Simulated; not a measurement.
# CH₆AlClSi: single points with varied inputs

How do the results and run time of CH₆AlClSi respond when the settings are drawn wide?

Program: an electronic-structure code, Gaussian basis. Level of theory: the settings change from run to run. These are calculated values, not measurements.

**1. The geometry**

The structure was relaxed beforehand with PBE0-D4 in a triple-zeta def2 set.

10 atoms, charge 0, spin multiplicity 1.

Atoms are counted from 1 here; the program's logs count them from 0.

Bond lengths: Si1–Al2 2.446 Å, Si1–H5 1.493 Å, Si1–H6 1.492 Å, Si1–H7 1.491 Å, Al2–C3 1.965 Å, Al2–Cl4 2.445 Å, Al2–H8 1.585 Å, C3–Cl4 1.852 Å, C3–H9 1.087 Å, C3–H10 1.087 Å. Angles: Al2–Si1–H5 111.4°, Al2–Si1–H6 111.4°, Al2–Si1–H7 112.4°, H5–Si1–H6 107.0°, H5–Si1–H7 106.8°, H6–Si1–H7 107.5°, Si1–Al2–C3 117.4°, Si1–Al2–Cl4 108.1°, Si1–Al2–H8 125.8°, C3–Al2–Cl4 48.2°, C3–Al2–H8 116.8°, Cl4–Al2–H8 108.7°, Al2–C3–Cl4 79.6°, Al2–C3–H9 122.4°, Al2–C3–H10 122.0°, Cl4–C3–H9 105.9°, Cl4–C3–H10 105.9°, H9–C3–H10 111.5° and more.

Coordinates:

```
Si   -1.3093    1.3767    0.0950
Al    0.4986   -0.0172   -0.7841
C     1.3845   -1.2441    0.4700
Cl    0.0353   -2.3383   -0.1721
H    -0.8912    2.8058    0.2051
H    -1.7224    0.9355    1.4589
H    -2.5219    1.3472   -0.7723
H     1.0575    0.0163   -2.2665
H     1.2348   -1.1874    1.5450
H     2.3171   -1.7457    0.2240
```

**2. B3LYP5/6-31G**

Options: relativity set to none.

in.yaml reads:

```yaml
crystal:
  periodic: [false, false, false]
  atoms:
    - {symbol: Si, position_ang: [-1.309297, 1.376663, 0.095020]}
    - {symbol: Al, position_ang: [0.498609, -0.017186, -0.784146]}
    - {symbol: C, position_ang: [1.384544, -1.244053, 0.470037]}
    - {symbol: Cl, position_ang: [0.035341, -2.338282, -0.172143]}
    - {symbol: H, position_ang: [-0.891157, 2.805777, 0.205113]}
    - {symbol: H, position_ang: [-1.722393, 0.935492, 1.458896]}
    - {symbol: H, position_ang: [-2.521939, 1.347194, -0.772309]}
    - {symbol: H, position_ang: [1.057472, 0.016297, -2.266498]}
    - {symbol: H, position_ang: [1.234827, -1.187385, 1.545007]}
    - {symbol: H, position_ang: [2.317093, -1.745718, 0.224024]}
basis:
  gaussian: {orbitals: 6-31G}
hamiltonian: {xc: {name: B3LYP5}, pseudopotentials: {relativity: none}}
output: {forces: true}
```

Launch:

```
dft run in.yaml --threads 2 --pin off --events-out ev --progress --plain --max-ram 4352MiB
```

Output (excerpt; [...] marks lines left out):

```text
Functional definition: B3LYP5
  name "B3LYP5"
  cite "Stephens, Devlin, Chabalowski & Frisch, J. Phys. Chem. 98, 11623 (1994) doi:10.1021/j100096a001"
  cite "Becke, Phys. Rev. A 38, 3098 (1988) doi:10.1103/PhysRevA.38.3098"
  cite "Lee, Yang & Parr, Phys. Rev. B 37, 785 (1988) doi:10.1103/PhysRevB.37.785"
  cite "Vosko, Wilk & Nusair, Can. J. Phys. 58, 1200 (1980) doi:10.1139/p80-159"
[...]
737 factors; integrals over basis functions are off by at most 2.1e-4 eV
[...]
mean field -28124.05742991 eV, -1033.5400473782 hartree, gradient 4.1e-5 eV, S^2 0.000000; 0 other end points of the search recorded, 0 dependent functions left out
[...]
reference -28124.05770710 eV, -1033.5400575649 hartree; 28, 28 occupied and 32, 32 virtual orbitals, 737 factors
Total energy: -28124.05770710 eV, -1033.5400575649 hartree
Atom 0 at    -1.309297     1.376663     0.095020 Å, force     0.167720    -0.121705    -0.106125 eV/Å
Atom 1 at     0.498609    -0.017186    -0.784146 Å, force     0.107755     1.119909    -0.201767 eV/Å
Atom 2 at     1.384544    -1.244053     0.470037 Å, force     1.369196     0.686514     0.807031 eV/Å
Atom 3 at     0.035341    -2.338282    -0.172143 Å, force    -1.696119    -2.145074    -0.524052 eV/Å
Atom 4 at    -0.891157     2.805777     0.205113 Å, force     0.066740     0.275337     0.027145 eV/Å
Atom 5 at    -1.722393     0.935492     1.458896 Å, force    -0.092948    -0.063717     0.254105 eV/Å
Atom 6 at    -2.521939     1.347194    -0.772309 Å, force    -0.240250     0.003969    -0.149026 eV/Å
Atom 7 at     1.057472     0.016297    -2.266498 Å, force     0.068416    -0.028179    -0.191986 eV/Å
Atom 8 at     1.234827    -1.187385     1.545007 Å, force     0.099286     0.147935     0.075531 eV/Å
Atom 9 at     2.317093    -1.745718     0.224024 Å, force     0.150204     0.125012     0.009144 eV/Å
Dipole moment:     0.337187    -0.018551     0.175352 e Å
```

Run time: 3 s. Hardware: 2 threads of Intel Xeon Platinum 8175M at 2.50GHz, shared host.

Largest force 2.784 eV/Å, dipole 1.83 D.

**3. r2SCANh/cc-pVDZ**

Set apart from the defaults: charge -1, multiplicity 2, a point charge of -1.00 e beside it, the search for lower states set to full.

in.yaml, as its differences from that of step 2:

```diff
@@ -14,4 +14,7 @@
 basis:
-  gaussian: {orbitals: 6-31G}
-hamiltonian: {xc: {name: B3LYP5}, pseudopotentials: {relativity: none}}
+  gaussian: {orbitals: cc-pVDZ, point_charges: [{charge: -1.00, position_ang: [5.544, 0.780, 0.625]}]}
+total_charge: -1
+magnetization: {spin_polarized: true, initial_magnetization: 1}
+hamiltonian: {xc: {name: r2SCANh}}
+scf: {lower_state_search: full}
 output: {forces: true}
```

Same command.

Output (excerpt; [...] marks lines left out):

```text
Functional definition: r2SCANh
  name "r2SCANh"
  cite "Bursch, Neugebauer, Ehlert & Grimme, J. Chem. Phys. 156, 134105 (2022) doi:10.1063/5.0086040"
  cite "Furness, Kaplan, Ning, Perdew & Sun, J. Phys. Chem. Lett. 11, 8208 (2020) doi:10.1021/acs.jpclett.0c02405"
  cite "Furness, Kaplan, Ning, Perdew & Sun, J. Phys. Chem. Lett. 11, 9248 (2020) doi:10.1021/acs.jpclett.0c03077"
  parent r2scan
[...]
948 factors; integrals over basis functions are off by at most 1.3e-3 eV
[...]
mean field -28125.63785075 eV, -1033.5981267729 hartree, gradient 5.3e-5 eV, S^2 0.758116; 5 other end points of the search recorded, 0 dependent functions left out
[...]
reference -28125.63786565 eV, -1033.5981273204 hartree; 29, 28 occupied and 69, 70 virtual orbitals, 948 factors
Total energy: -28125.63786565 eV, -1033.5981273204 hartree
Atom 0 at    -1.309297     1.376663     0.095020 Å, force     1.335705    -0.990689    -0.677822 eV/Å
Atom 1 at     0.498609    -0.017186    -0.784146 Å, force     0.278777     2.128089     0.015320 eV/Å
Atom 2 at     1.384544    -1.244053     0.470037 Å, force     0.202416     0.604606    -0.145355 eV/Å
Atom 3 at     0.035341    -2.338282    -0.172143 Å, force    -0.964761    -2.777624     0.275235 eV/Å
Atom 4 at    -0.891157     2.805777     0.205113 Å, force    -0.445344     0.669988     0.177967 eV/Å
Atom 5 at    -1.722393     0.935492     1.458896 Å, force    -0.271033     0.062809     0.415972 eV/Å
Atom 6 at    -2.521939     1.347194    -0.772309 Å, force    -0.727860     0.419495    -0.099293 eV/Å
Atom 7 at     1.057472     0.016297    -2.266498 Å, force    -0.041599    -0.080996    -0.354285 eV/Å
Atom 8 at     1.234827    -1.187385     1.545007 Å, force    -0.047831     0.032301     0.351859 eV/Å
Atom 9 at     2.317093    -1.745718     0.224024 Å, force     0.332597    -0.059130    -0.060470 eV/Å
Dipole moment:     0.457524    -0.716084     0.514960 e Å
```

Run time: 21 s. Hardware: 2 threads of Intel Xeon Platinum 8175M at 2.50GHz, shared host.

Largest force 2.953 eV/Å, ⟨S²⟩ 0.758.

**4. SPW92/def2-SVP**

This run has a grid of angular degree 23, a point charge of 1.00 e beside it.

in.yaml, as its differences from that of step 3:

```diff
@@ -14,7 +14,4 @@
 basis:
-  gaussian: {orbitals: cc-pVDZ, point_charges: [{charge: -1.00, position_ang: [5.544, 0.780, 0.625]}]}
-total_charge: -1
-magnetization: {spin_polarized: true, initial_magnetization: 1}
-hamiltonian: {xc: {name: r2SCANh}}
-scf: {lower_state_search: full}
+  gaussian: {orbitals: def2-SVP, final_grid: {core_spheres: 8, valence_spheres: 7, degree: 23}, point_charges: [{charge: 1.00, position_ang: [5.069, -0.922, 0.605]}]}
+hamiltonian: {xc: {name: SPW92}}
 output: {forces: true}
```

Same command.

Output (excerpt; [...] marks lines left out):

```text
Functional definition: SPW92
  name "SPW92"
  cite "Dirac, Proc. Camb. Phil. Soc. 26, 376 (1930) doi:10.1017/S0305004100016108"
  cite "Slater, Phys. Rev. 81, 385 (1951) doi:10.1103/PhysRev.81.385"
  cite "Perdew & Wang, Phys. Rev. B 45, 13244 (1992) doi:10.1103/PhysRevB.45.13244"
[...]
1090 factors; their error is unknown
[...]
mean field -28010.00000771 eV, -1029.3485144235 hartree, gradient 7.0e-5 eV, S^2 0.000000; 0 other end points of the search recorded, 0 dependent functions left out
[...]
reference -28010.00004623 eV, -1029.3485158392 hartree; 28, 28 occupied and 70, 70 virtual orbitals, 1090 factors
Total energy: -28010.00004623 eV, -1029.3485158392 hartree
Atom 0 at    -1.309297     1.376663     0.095020 Å, force     0.261047    -0.223984    -0.108790 eV/Å
Atom 1 at     0.498609    -0.017186    -0.784146 Å, force    -0.649675     0.380799     0.037486 eV/Å
Atom 2 at     1.384544    -1.244053     0.470037 Å, force    -0.600183    -0.035331    -0.462179 eV/Å
Atom 3 at     0.035341    -2.338282    -0.172143 Å, force     0.309592     0.262299     0.055824 eV/Å
Atom 4 at    -0.891157     2.805777     0.205113 Å, force     0.148338     0.266040     0.006054 eV/Å
Atom 5 at    -1.722393     0.935492     1.458896 Å, force    -0.039624    -0.125473     0.286493 eV/Å
Atom 6 at    -2.521939     1.347194    -0.772309 Å, force    -0.185327    -0.058076    -0.212172 eV/Å
Atom 7 at     1.057472     0.016297    -2.266498 Å, force     0.226588    -0.078606    -0.127054 eV/Å
Atom 8 at     1.234827    -1.187385     1.545007 Å, force    -0.106400     0.096749     0.730056 eV/Å
Atom 9 at     2.317093    -1.745718     0.224024 Å, force     0.685068    -0.491514    -0.173127 eV/Å
Dipole moment:    -0.154322    -0.080002     0.135535 e Å
```

It took 1.1 s on 2 threads of Intel Xeon Platinum 8175M at 2.50GHz, shared host.

Largest force 0.861 eV/Å, dipole 1.06 D.

**5. SVWN5/def2-SVP**

This run has atoms shaken by 0.15 Å, density fitting with def2-universal-jkfit, a grid of angular degree 23.

in.yaml reads:

```yaml
crystal:
  periodic: [false, false, false]
  atoms:
    - {symbol: Si, position_ang: [-1.188295, 1.319256, 0.216058]}
    - {symbol: Al, position_ang: [0.352871, -0.011930, -0.936506]}
    - {symbol: C, position_ang: [1.254926, -1.103660, 0.427786]}
    - {symbol: Cl, position_ang: [-0.280500, -2.436207, -0.308388]}
    - {symbol: H, position_ang: [-1.040800, 2.778394, 0.387742]}
    - {symbol: H, position_ang: [-1.697228, 1.011540, 1.476667]}
    - {symbol: H, position_ang: [-2.570598, 1.378331, -1.100892]}
    - {symbol: H, position_ang: [0.865551, 0.004379, -2.553711]}
    - {symbol: H, position_ang: [1.345322, -0.997326, 1.506311]}
    - {symbol: H, position_ang: [2.255433, -1.513013, 0.104909]}
basis:
  gaussian: {orbitals: def2-SVP, fitting: {mean_field: def2-universal-jkfit}, final_grid: {core_spheres: 8, valence_spheres: 7, degree: 23}}
hamiltonian: {xc: {name: SVWN5}}
```

Same command.

Output:

```text
Functional definition: SVWN5
  name "SVWN5"
  cite "Dirac, Proc. Camb. Phil. Soc. 26, 376 (1930) doi:10.1017/S0305004100016108"
  cite "Slater, Phys. Rev. 81, 385 (1951) doi:10.1103/PhysRev.81.385"
  cite "Vosko, Wilk & Nusair, Can. J. Phys. 58, 1200 (1980) doi:10.1139/p80-159"
  exchange = slater_x
  correlation = vwn5_c
567 factors; integrals over basis functions are off by at most 4.7e-1 eV
mean field evaluation 1: about -28000.3688 eV, gradient 5.5e1 eV
mean field evaluation 2: about -27982.1782 eV, gradient 8.6e1 eV
mean field evaluation 4: about -28008.5084 eV, gradient 6.5e0 eV
mean field evaluation 8: about -28008.7008 eV, gradient 1.1e-1 eV
mean field evaluation 16: about -28008.7009 eV, gradient 4.1e-5 eV
mean field -28008.70087093 eV, -1029.3007720275 hartree, gradient 4.1e-5 eV, S^2 0.000000; 0 other end points of the search recorded, 0 dependent functions left out
reference -28008.70090769 eV, -1029.3007733782 hartree; 28, 28 occupied and 70, 70 virtual orbitals, 567 factors
Total energy: -28008.70090769 eV, -1029.3007733782 hartree
```

Run time: 0.75 s. Hardware: 2 threads of Intel Xeon Platinum 8175M at 2.50GHz, shared host.

(Part 1 of 2 ends here.)
